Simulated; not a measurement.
**C3H9AlO: single points with varied inputs**

How do the results and run time of C3H9AlO respond when the settings are drawn wide?

Program: an electronic-structure code, Gaussian basis. Level of theory: the settings change from run to run. These are calculated values, not measurements.

## (1) The geometry

The structure was relaxed beforehand with PBE0-D4 in a triple-zeta def2 set.

SMILES `C[CH](C)[AlH][OH]`, 14 atoms, charge 0, spin multiplicity 1.

Atoms are counted from 1 here; the program's logs count them from 0.

Bond lengths: C1–C2 1.529 Å, C1–H6 1.095 Å, C1–H7 1.094 Å, C1–H8 1.096 Å, C2–C3 1.528 Å, C2–Al4 1.961 Å, C2–H9 1.102 Å, C3–H10 1.095 Å, C3–H11 1.092 Å, C3–H12 1.097 Å, Al4–O5 1.701 Å, Al4–H13 1.592 Å, O5–H14 0.956 Å. Angles: C2–C1–H6 111.5°, C2–C1–H7 112.5°, C2–C1–H8 111.3°, H6–C1–H7 107.2°, H6–C1–H8 106.7°, H7–C1–H8 107.4°, C1–C2–C3 111.6°, C1–C2–Al4 112.2°, C1–C2–H9 107.2°, C3–C2–Al4 113.4°, C3–C2–H9 107.6°, Al4–C2–H9 104.3°, C2–C3–H10 111.4°, C2–C3–H11 112.2°, C2–C3–H12 111.2°, H10–C3–H11 107.0°, H10–C3–H12 106.9°, H11–C3–H12 107.9° and more.

As a file:

```xyz
14
charge 0, multiplicity 1
C    -1.1862    0.2211    1.2123
C     0.1526    0.2053    0.4732
C     0.8179   -1.1680    0.5438
Al   -0.0019    0.9019   -1.3529
O     1.0298    0.2421   -2.5337
H    -1.8948   -0.4897    0.7741
H    -1.6626    1.2056    1.1930
H    -1.0637   -0.0629    2.2642
H     0.8153    0.9231    0.9836
H     0.1978   -1.9362    0.0711
H     1.7861   -1.1840    0.0381
H     0.9762   -1.4799    1.5833
H    -1.0138    2.0545   -1.7788
H     1.0343    0.5380   -3.4425
```

## (2) r2SCAN0/def2-SVPD

Options: multiplicity 3, atoms shaken by 0.15 Å, D3(BJ) with three-body dispersion.

Input file in.yaml:

```yaml
crystal:
  periodic: [false, false, false]
  atoms:
    - {symbol: C, position_ang: [-0.987971, 0.380602, 1.343578]}
    - {symbol: C, position_ang: [0.095685, 0.295302, 0.491914]}
    - {symbol: C, position_ang: [1.072892, -1.368876, 0.660199]}
    - {symbol: Al, position_ang: [0.296685, 0.802925, -1.276700]}
    - {symbol: O, position_ang: [1.297082, 0.242207, -2.646417]}
    - {symbol: H, position_ang: [-1.886054, -0.537598, 0.588613]}
    - {symbol: H, position_ang: [-1.599013, 1.170003, 1.322606]}
    - {symbol: H, position_ang: [-1.108367, 0.024564, 2.405313]}
    - {symbol: H, position_ang: [0.784518, 0.817251, 1.043607]}
    - {symbol: H, position_ang: [-0.178941, -1.820241, 0.212104]}
    - {symbol: H, position_ang: [1.546399, -1.048351, 0.193229]}
    - {symbol: H, position_ang: [1.034654, -1.325525, 1.628023]}
    - {symbol: H, position_ang: [-1.079497, 2.045426, -1.819796]}
    - {symbol: H, position_ang: [0.980467, 0.650448, -3.392176]}
basis:
  gaussian: {orbitals: def2-SVPD}
magnetization: {spin_polarized: true, initial_magnetization: 2}
hamiltonian: {xc: {name: r2SCAN0}, dispersion: d3bjatm}
output: {forces: true}
```

Command:

```sh
$ dft run in.yaml --threads 4 --pin off --events-out ev --progress --plain --max-ram 10444MiB
```

The log of the run:

```text
Functional definition: r2SCAN0
  name "r2SCAN0"
  cite "Bursch, Neugebauer, Ehlert & Grimme, J. Chem. Phys. 156, 134105 (2022) doi:10.1063/5.0086040"
  cite "Furness, Kaplan, Ning, Perdew & Sun, J. Phys. Chem. Lett. 11, 8208 (2020) doi:10.1021/acs.jpclett.0c02405"
  cite "Furness, Kaplan, Ning, Perdew & Sun, J. Phys. Chem. Lett. 11, 9248 (2020) doi:10.1021/acs.jpclett.0c03077"
  parent r2scan
  parameter a = 0.25
  parameter k0 = 0.174
  parameter k1 = 0.065
  parameter a1 = 4.9479
  exchange = (1 - a)*r2scan_x(k0 = k0, k1 = k1, a1 = a1) + a*exact_x
  correlation = r2scan_c
1513 factors; their error is unknown
mean field evaluation 1: about -11853.4735 eV, gradient 6.5e1 eV
mean field evaluation 2: about -11765.7890 eV, gradient 1.3e2 eV
mean field evaluation 4: about -11869.8454 eV, gradient 3.0e1 eV
mean field evaluation 8: about -11877.3216 eV, gradient 1.3e0 eV
mean field evaluation 16: about -11877.5512 eV, gradient 1.8e-1 eV
mean field evaluation 32: about -11877.5520 eV, gradient 4.1e-5 eV
mean field -11877.55196122 eV, -436.4919836808 hartree, gradient 4.1e-5 eV, S^2 2.012660; 2 other end points of the search recorded, 0 dependent functions left out
the calculation of the forces begins
reference -11877.55198117 eV, -436.4919844140 hartree; 25, 23 occupied and 154, 156 virtual orbitals, 1513 factors
Total energy: -11877.65438966 eV, -436.4957478569 hartree
Atom 0 at    -0.987971     0.380602     1.343578 Å, force    -4.948446    -6.632123    -0.808370 eV/Å
Atom 1 at     0.095685     0.295302     0.491914 Å, force    -0.714703     4.355245    -1.000530 eV/Å
Atom 2 at     1.072892    -1.368876     0.660199 Å, force   -26.374107   -22.389884    17.503270 eV/Å
Atom 3 at     0.296685     0.802925    -1.276700 Å, force    -1.769339     1.686369    -3.176369 eV/Å
Atom 4 at     1.297082     0.242207    -2.646417 Å, force     0.189069    -0.948920     4.347600 eV/Å
Atom 5 at    -1.886054    -0.537598     0.588613 Å, force     1.650309     2.006190     2.477632 eV/Å
Atom 6 at    -1.599013     1.170003     1.322606 Å, force    -2.544486     3.771979    -0.598052 eV/Å
Atom 7 at    -1.108367     0.024564     2.405313 Å, force     1.289484    -0.075207    -0.773432 eV/Å
Atom 8 at     0.784518     0.817251     1.043607 Å, force     3.494439     0.802198     1.365251 eV/Å
Atom 9 at    -0.178941    -1.820241     0.212104 Å, force     3.800630     1.058917     1.237720 eV/Å
Atom 10 at     1.546399    -1.048351     0.193229 Å, force    24.737907    16.207341   -23.696751 eV/Å
Atom 11 at     1.034654    -1.325525     1.628023 Å, force     0.413816     0.191062     5.610031 eV/Å
Atom 12 at    -1.079497     2.045426    -1.819796 Å, force     1.668006    -1.424611     0.454612 eV/Å
Atom 13 at     0.980467     0.650448    -3.392176 Å, force    -0.892578     1.391446    -2.942610 eV/Å
Dipole moment:     0.067208     0.213074     0.363303 e Å
```

It took 11 s on 4 threads of AMD EPYC 7B13, shared host; peak memory 0.68 GiB.

Largest force 38.772 eV/Å, dipole 2.05 D, ⟨S²⟩ 2.013.

## (3) wB97M-V/6-31++G**

Set apart from the defaults: unrestricted orbitals, atoms shaken by 0.08 Å, density fitting with def2-universal-jkfit, the search for lower states set to off.

Input file in.yaml:

```yaml
crystal:
  periodic: [false, false, false]
  atoms:
    - {symbol: C, position_ang: [-1.223544, 0.166937, 1.133840]}
    - {symbol: C, position_ang: [0.258987, 0.208938, 0.385915]}
    - {symbol: C, position_ang: [0.625007, -1.045218, 0.544388]}
    - {symbol: Al, position_ang: [-0.102968, 0.756601, -1.285536]}
    - {symbol: O, position_ang: [0.938497, 0.299410, -2.565314]}
    - {symbol: H, position_ang: [-1.990157, -0.537577, 0.659054]}
    - {symbol: H, position_ang: [-1.696830, 1.297923, 1.103571]}
    - {symbol: H, position_ang: [-1.100265, -0.275246, 2.278366]}
    - {symbol: H, position_ang: [0.800390, 1.020314, 1.024800]}
    - {symbol: H, position_ang: [0.277423, -1.955597, 0.077121]}
    - {symbol: H, position_ang: [1.699307, -1.147002, 0.131506]}
    - {symbol: H, position_ang: [1.037483, -1.518941, 1.551355]}
    - {symbol: H, position_ang: [-0.969728, 2.045174, -1.680514]}
    - {symbol: H, position_ang: [1.012796, 0.543372, -3.469066]}
basis:
  gaussian: {orbitals: "6-31++G**", fitting: {mean_field: def2-universal-jkfit}}
magnetization: {spin_polarized: true, initial_magnetization: 0}
hamiltonian: {xc: {name: wB97M-V}}
scf: {lower_state_search: off}
```

The command is unchanged.

The log of the run:

```text
Functional definition: wB97M-V
  name "wB97M-V"
  cite "Mardirossian & Head-Gordon, J. Chem. Phys. 144, 214110 (2016) doi:10.1063/1.4952647"
  cite "Becke, J. Chem. Phys. 107, 8554 (1997) doi:10.1063/1.475007"
  cite "Vydrov & Van Voorhis, J. Chem. Phys. 133, 244103 (2010) doi:10.1063/1.3521275"
  # Of w^i u^j: cxij and so on, Table III.
  parameter omega = 0.3/bohr
  parameter cx = 0.15
  parameter cx01 = 1.007
  parameter cx10 = 0.259
  parameter css00 = 0.443
  parameter css04 = -1.437
  parameter css10 = -4.535
  parameter css20 = -3.390
  parameter css43 = 4.278
  parameter cos00 = 1.000
  parameter cos10 = 1.358
  parameter cos20 = 2.924
  parameter cos21 = -8.812
  parameter cos60 = -1.390
  parameter cos61 = 9.142
  parameter b = 6.0
  parameter c = 0.01
  gx(w, u) = 1 - cx + cx01*u + cx10*w
  gss(w, u) = css00 + css04*u^4 + css10*w + css20*w^2 + css43*w^4*u^3
  gos(w, u) = cos00 + cos10*w + (cos20 + cos21*u)*w^2 + (cos60 + cos61*u)*w^6
  exchange = spin_sum(e_x_unif_sr(omega)*gx(b97_w, b97_u_x)) + cx*exact_x_sr(omega) + exact_x_lr(omega)
  correlation = spin_sum(e_c_pw_mod_same_spin*gss(b97_w, b97_u_same))
      + integral(e_c_pw_mod_opposite_spin*gos(b97_w_opposite, b97_u_opposite)) + vv10(b, c)
these checks for a lower state are left out or cut short: stability, starts, cluster_reference, orbital_swaps, neighbouring_geometries, increment
592 factors; integrals over basis functions are off by at most 3.6e-1 eV
592 factors; integrals over basis functions are off by at most 3.3e-5 eV
mean field evaluation 1: about -11884.6154 eV, gradient 5.4e1 eV
mean field evaluation 2: about -11883.0312 eV, gradient 5.9e1 eV
mean field evaluation 4: about -11897.1098 eV, gradient 2.9e0 eV
mean field evaluation 8: about -11897.1482 eV, gradient 7.5e-2 eV
mean field evaluation 16: about -11897.1482 eV, gradient 5.3e-5 eV
mean field -11897.14824802 eV, -437.2121339381 hartree, gradient 4.9e-6 eV, S^2 0.000000; 0 other end points of the search recorded, 0 dependent functions left out
reference -11897.14836048 eV, -437.2121380707 hartree; 24, 24 occupied and 129, 129 virtual orbitals, 592 factors
Total energy: -11897.14836048 eV, -437.2121380707 hartree
Checks for a lower state left out: stability, starts, cluster_reference, orbital_swaps, neighbouring_geometries, increment
```

Wall time 4.2 s (4 threads of AMD EPYC 7B13, shared host).

⟨S²⟩ 0.000.

## (4) B2PLYP/aug-pcseg-2

Set apart from the defaults: a grid of angular degree 23.

Input file in.yaml:

```yaml
crystal:
  periodic: [false, false, false]
  atoms:
    - {symbol: C, position_ang: [-1.186162, 0.221076, 1.212272]}
    - {symbol: C, position_ang: [0.152635, 0.205326, 0.473224]}
    - {symbol: C, position_ang: [0.817912, -1.167980, 0.543753]}
    - {symbol: Al, position_ang: [-0.001855, 0.901912, -1.352884]}
    - {symbol: O, position_ang: [1.029819, 0.242122, -2.533722]}
    - {symbol: H, position_ang: [-1.894850, -0.489713, 0.774059]}
    - {symbol: H, position_ang: [-1.662588, 1.205624, 1.192970]}
    - {symbol: H, position_ang: [-1.063658, -0.062946, 2.264210]}
    - {symbol: H, position_ang: [0.815259, 0.923097, 0.983579]}
    - {symbol: H, position_ang: [0.197828, -1.936234, 0.071075]}
    - {symbol: H, position_ang: [1.786071, -1.184012, 0.038084]}
    - {symbol: H, position_ang: [0.976242, -1.479851, 1.583290]}
    - {symbol: H, position_ang: [-1.013809, 2.054473, -1.778758]}
    - {symbol: H, position_ang: [1.034257, 0.538002, -3.442450]}
basis:
  gaussian: {orbitals: aug-pcseg-2, final_grid: {core_spheres: 8, valence_spheres: 7, degree: 23}}
hamiltonian: {xc: {name: B2PLYP}}
output: {forces: true}
```

Launched as before.

The log of the run:

```text
Functional definition: B2PLYP
  name "B2PLYP"
  cite "Grimme, J. Chem. Phys. 124, 034108 (2006) doi:10.1063/1.2148954"
  cite "Becke, Phys. Rev. A 38, 3098 (1988) doi:10.1103/PhysRevA.38.3098"
  cite "Lee, Yang & Parr, Phys. Rev. B 37, 785 (1988) doi:10.1103/PhysRevB.37.785"
  parameter a = 0.53
  parameter c = 0.27
  exchange = (1 - a)*b88_x + a*exact_x
  correlation = (1 - c)*lyp_c + c*(mp2_os + mp2_ss)
2635 factors; integrals over basis functions are off by at most 1.1e-3 eV
mean field evaluation 1: about -11877.9979 eV, gradient 7.7e1 eV
mean field evaluation 2: about -11878.0823 eV, gradient 7.7e1 eV
mean field evaluation 4: about -11890.3054 eV, gradient 9.9e0 eV
mean field evaluation 8: about -11890.4898 eV, gradient 6.7e-1 eV
mean field evaluation 16: about -11890.4909 eV, gradient 2.4e-4 eV
mean field -11890.49085118 eV, -436.9674791167 hartree, gradient 7.3e-6 eV, S^2 0.000000; 0 other end points of the search recorded, 0 dependent functions left out
9 core orbitals not correlated: weight in the atoms' cores, before any rotation towards them, 1.000 or more for the frozen orbitals, at most 0.000 for the correlated occupied ones
reference -11890.49107038 eV, -436.9674871720 hartree; 15, 15 occupied and 417, 417 virtual orbitals, 2635 factors
second order -28.12386832 eV of doubles, -0.00000000 eV of singles
the calculation of the forces begins
Total energy: -11898.08451482 eV, -437.2465411083 hartree
Atom 0 at    -1.186162     0.221076     1.212272 Å, force    -0.242736    -0.006027     0.168835 eV/Å
Atom 1 at     0.152635     0.205326     0.473224 Å, force     0.130045     0.210355    -0.033886 eV/Å
Atom 2 at     0.817912    -1.167980     0.543753 Å, force     0.124280    -0.260204     0.037734 eV/Å
Atom 3 at    -0.001855     0.901912    -1.352884 Å, force    -0.195453     0.196080     0.024404 eV/Å
Atom 4 at     1.029819     0.242122    -2.533722 Å, force     0.074560    -0.033687    -0.127749 eV/Å
Atom 5 at    -1.894850    -0.489713     0.774059 Å, force     0.073477     0.074128     0.044156 eV/Å
Atom 6 at    -1.662588     1.205624     1.192970 Å, force     0.046695    -0.108119     0.009335 eV/Å
Atom 7 at    -1.063658    -0.062946     2.264210 Å, force    -0.018213     0.032148    -0.111851 eV/Å
Atom 8 at     0.815259     0.923097     0.983579 Å, force    -0.064753    -0.077291    -0.035628 eV/Å
Atom 9 at     0.197828    -1.936234     0.071075 Å, force     0.063745     0.080454     0.049527 eV/Å
Atom 10 at     1.786071    -1.184012     0.038084 Å, force    -0.099517    -0.005792     0.063548 eV/Å
Atom 11 at     0.976242    -1.479851     1.583290 Å, force    -0.011137     0.026328    -0.114395 eV/Å
Atom 12 at    -1.013809     2.054473    -1.778758 Å, force     0.084229    -0.098636     0.044652 eV/Å
Atom 13 at     1.034257     0.538002    -3.442450 Å, force     0.034776    -0.029737    -0.018683 eV/Å
Dipole moment:    -0.052112     0.111319    -0.050763 e Å
```

Wall time 43 s (4 threads of AMD EPYC 7B13, shared host); peak memory 3 GiB.

Largest force 0.296 eV/Å, dipole 0.64 D.

## (5) r2SCAN50/aug-pcseg-2

This run has density fitting with cc-pVTZ-jkfit, D4 dispersion.

Changes to in.yaml since step 4:

```diff
@@ -18,4 +18,4 @@
 basis:
-  gaussian: {orbitals: aug-pcseg-2, final_grid: {core_spheres: 8, valence_spheres: 7, degree: 23}}
-hamiltonian: {xc: {name: B2PLYP}}
+  gaussian: {orbitals: aug-pcseg-2, fitting: {mean_field: cc-pVTZ-jkfit}}
+hamiltonian: {xc: {name: r2SCAN50}, dispersion: d4}
 output: {forces: true}
```

The command is unchanged.

The log of the run:

```text
Functional definition: r2SCAN50
  name "r2SCAN50"
  cite "Bursch, Neugebauer, Ehlert & Grimme, J. Chem. Phys. 156, 134105 (2022) doi:10.1063/5.0086040"
  cite "Furness, Kaplan, Ning, Perdew & Sun, J. Phys. Chem. Lett. 11, 8208 (2020) doi:10.1021/acs.jpclett.0c02405"
  cite "Furness, Kaplan, Ning, Perdew & Sun, J. Phys. Chem. Lett. 11, 9248 (2020) doi:10.1021/acs.jpclett.0c03077"
  parent r2scan
  parameter a = 0.5
  parameter k0 = 0.174
  parameter k1 = 0.065
  parameter a1 = 4.9479
  exchange = (1 - a)*r2scan_x(k0 = k0, k1 = k1, a1 = a1) + a*exact_x
  correlation = r2scan_c
707 factors; integrals over basis functions are off by at most 8.2e-1 eV
mean field evaluation 1: about -11888.8580 eV, gradient 7.5e1 eV
mean field evaluation 2: about -11886.9570 eV, gradient 8.1e1 eV
mean field evaluation 4: about -11900.5237 eV, gradient 3.5e0 eV
mean field evaluation 8: about -11900.5520 eV, gradient 4.0e-2 eV
mean field -11900.55200235 eV, -437.3372196025 hartree, gradient 3.4e-5 eV, S^2 0.000000; 0 other end points of the search recorded, 0 dependent functions left out
the calculation of the forces begins
reference -11900.55201798 eV, -437.3372201768 hartree; 24, 24 occupied and 417, 417 virtual orbitals, 707 factors
Total energy: -11900.63867611 eV, -437.3404048043 hartree
Atom 0 at    -1.186162     0.221076     1.212272 Å, force    -0.082331    -0.026931     0.081864 eV/Å
Atom 1 at     0.152635     0.205326     0.473224 Å, force     0.055140     0.090294     0.051323 eV/Å
Atom 2 at     0.817912    -1.167980     0.543753 Å, force     0.029676    -0.105370     0.024751 eV/Å
Atom 3 at    -0.001855     0.901912    -1.352884 Å, force     0.177077    -0.148051    -0.148172 eV/Å
Atom 4 at     1.029819     0.242122    -2.533722 Å, force    -0.311995     0.449566    -0.388268 eV/Å
Atom 5 at    -1.894850    -0.489713     0.774059 Å, force     0.231690     0.219888     0.129252 eV/Å
Atom 6 at    -1.662588     1.205624     1.192970 Å, force     0.158039    -0.311270     0.002116 eV/Å
Atom 7 at    -1.063658    -0.062946     2.264210 Å, force    -0.035973     0.089062    -0.341299 eV/Å
Atom 8 at     0.815259     0.923097     0.983579 Å, force    -0.197818    -0.222950    -0.135557 eV/Å
Atom 9 at     0.197828    -1.936234     0.071075 Å, force     0.186417     0.250989     0.146088 eV/Å
Atom 10 at     1.786071    -1.184012     0.038084 Å, force    -0.311383     0.013963     0.159436 eV/Å
Atom 11 at     0.976242    -1.479851     1.583290 Å, force    -0.055165     0.105943    -0.334679 eV/Å
Atom 12 at    -1.013809     2.054473    -1.778758 Å, force     0.132813    -0.150503     0.058745 eV/Å
Atom 13 at     1.034257     0.538002    -3.442450 Å, force     0.023813    -0.254629     0.694400 eV/Å
Dipole moment:    -0.062609     0.121342    -0.051861 e Å
```

Run time: 11 s. Hardware: 4 threads of AMD EPYC 7B13, shared host; peak memory 1.2 GiB.

Largest force 0.740 eV/Å, dipole 0.70 D.

## (6) LC-wPBE/STO-3G

Set apart from the defaults: multiplicity 3, a point charge of 2.00 e beside it.

Changes to in.yaml since step 5:

```diff
@@ -18,4 +18,5 @@
 basis:
-  gaussian: {orbitals: aug-pcseg-2, fitting: {mean_field: cc-pVTZ-jkfit}}
-hamiltonian: {xc: {name: r2SCAN50}, dispersion: d4}
+  gaussian: {orbitals: STO-3G, point_charges: [{charge: 2.00, position_ang: [5.353, -0.277, -0.905]}]}
+magnetization: {spin_polarized: true, initial_magnetization: 2}
+hamiltonian: {xc: {name: LC-wPBE}}
 output: {forces: true}
```

Launched as before.

The log of the run:

```text
Functional definition: LC-wPBE
  name "LC-wPBE"
  cite "Vydrov & Scuseria, J. Chem. Phys. 125, 234109 (2006) doi:10.1063/1.2409292"
  cite "Heyd & Scuseria, J. Chem. Phys. 120, 7274 (2004) doi:10.1063/1.1668634"
  cite "Ernzerhof & Perdew, J. Chem. Phys. 109, 3313 (1998) doi:10.1063/1.476928"
  cite "Perdew, Burke & Ernzerhof, Phys. Rev. Lett. 77, 3865 (1996) doi:10.1103/PhysRevLett.77.3865"
  parent pbe
  parameter omega = 0.4/bohr
  exchange = pbe_x_sr(omega) + exact_x_lr(omega)
  correlation = pbe_c
505 factors; integrals over basis functions are off by at most 6.5e-5 eV
241 factors; integrals over basis functions are off by at most 2.5e-6 eV
mean field evaluation 1: about -11737.9023 eV, gradient 2.1e1 eV
mean field evaluation 2: about -11731.3546 eV, gradient 4.1e1 eV
mean field evaluation 4: about -11741.8065 eV, gradient 1.5e0 eV
mean field evaluation 8: about -11742.1688 eV, gradient 1.2e0 eV
mean field evaluation 16: about -11742.7746 eV, gradient 1.0e-3 eV
mean field -11742.77459514 eV, -431.5390068328 hartree, gradient 1.3e-5 eV, S^2 2.005536; 4 other end points of the search recorded, 0 dependent functions left out
the calculation of the forces begins
reference -11742.77459514 eV, -431.5390068330 hartree; 25, 23 occupied and 13, 15 virtual orbitals, 505 factors
Total energy: -11742.77459514 eV, -431.5390068330 hartree
Atom 0 at    -1.186162     0.221076     1.212272 Å, force    -0.523009    -0.301463     0.299125 eV/Å
Atom 1 at     0.152635     0.205326     0.473224 Å, force    -0.170914     0.802742    -0.468625 eV/Å
Atom 2 at     0.817912    -1.167980     0.543753 Å, force    -0.026382    -0.572786    -0.107687 eV/Å
Atom 3 at    -0.001855     0.901912    -1.352884 Å, force    -1.043873     1.760794     1.804356 eV/Å
Atom 4 at     1.029819     0.242122    -2.533722 Å, force     1.579314    -1.286033     1.469249 eV/Å
Atom 5 at    -1.894850    -0.489713     0.774059 Å, force    -0.001402    -0.058479    -0.073000 eV/Å
Atom 6 at    -1.662588     1.205624     1.192970 Å, force     0.098055     0.138650    -0.037853 eV/Å
Atom 7 at    -1.063658    -0.062946     2.264210 Å, force     0.046654     0.000918     0.123442 eV/Å
Atom 8 at     0.815259     0.923097     0.983579 Å, force     0.018711    -0.038008     0.194459 eV/Å
Atom 9 at     0.197828    -1.936234     0.071075 Å, force    -0.073560    -0.073153    -0.025338 eV/Å
Atom 10 at     1.786071    -1.184012     0.038084 Å, force     0.275999     0.034022    -0.111385 eV/Å
Atom 11 at     0.976242    -1.479851     1.583290 Å, force     0.024944    -0.003761     0.123074 eV/Å
Atom 12 at    -1.013809     2.054473    -1.778758 Å, force     0.491497    -0.925259    -0.005132 eV/Å
Atom 13 at     1.034257     0.538002    -3.442450 Å, force    -0.508424     0.529101    -3.221847 eV/Å
Dipole moment:    -0.298251     0.126916    -0.360011 e Å
```

Wall time 1.9 s (4 threads of AMD EPYC 7B13, shared host).

Largest force 3.304 eV/Å, dipole 2.33 D, ⟨S²⟩ 2.006.

## (7) HSE06/STO-3G

Options: high accuracy.

Changes to in.yaml since step 6:

```diff
@@ -18,5 +18,4 @@
 basis:
-  gaussian: {orbitals: STO-3G, point_charges: [{charge: 2.00, position_ang: [5.353, -0.277, -0.905]}]}
-magnetization: {spin_polarized: true, initial_magnetization: 2}
-hamiltonian: {xc: {name: LC-wPBE}}
-output: {forces: true}
+  gaussian: {orbitals: STO-3G}
+hamiltonian: {xc: {name: HSE06}}
+accuracy: high
```

The command is unchanged.

The log of the run:

```text
Functional definition: HSE06
  name "HSE06"
  cite "Heyd, Scuseria & Ernzerhof, J. Chem. Phys. 118, 8207 (2003) doi:10.1063/1.1564060"
  cite "Krukau, Vydrov, Izmaylov & Scuseria, J. Chem. Phys. 125, 224106 (2006) doi:10.1063/1.2404663"
  cite "Heyd & Scuseria, J. Chem. Phys. 120, 7274 (2004) doi:10.1063/1.1668634"
  cite "Ernzerhof & Perdew, J. Chem. Phys. 109, 3313 (1998) doi:10.1063/1.476928"
  cite "Perdew, Burke & Ernzerhof, Phys. Rev. Lett. 77, 3865 (1996) doi:10.1103/PhysRevLett.77.3865"
  parent pbe
  parameter a = 0.25
  parameter omega = 0.11/bohr
  # The whole range is PBE's own exchange, as in plane waves. The composition of these papers is wPBEh.
  exchange = pbe_x - a*pbe_x_sr(omega) + a*exact_x_sr(omega)
  correlation = pbe_c
818 factors; integrals over basis functions are off by at most 4.2e-9 eV
96 factors; integrals over basis functions are off by at most 4.1e-10 eV
mean field evaluation 1: about -11744.9151 eV, gradient 2.6e1 eV
mean field evaluation 2: about -11740.2394 eV, gradient 5.0e1 eV
mean field evaluation 4: about -11747.2085 eV, gradient 1.6e0 eV
mean field evaluation 8: about -11747.1631 eV, gradient 4.1e-2 eV
mean field evaluation 16: about -11747.1631 eV, gradient 2.4e-6 eV
mean field -11747.16309961 eV, -431.7002813977 hartree, gradient 1.0e-8 eV, S^2 0.000000; 0 other end points of the search recorded, 0 dependent functions left out
reference -11747.16310254 eV, -431.7002815052 hartree; 24, 24 occupied and 14, 14 virtual orbitals, 818 factors
Total energy: -11747.16310254 eV, -431.7002815052 hartree
```

It took 1.1 s on 4 threads of AMD EPYC 7B13, shared host.

[end of part 1 of 2]
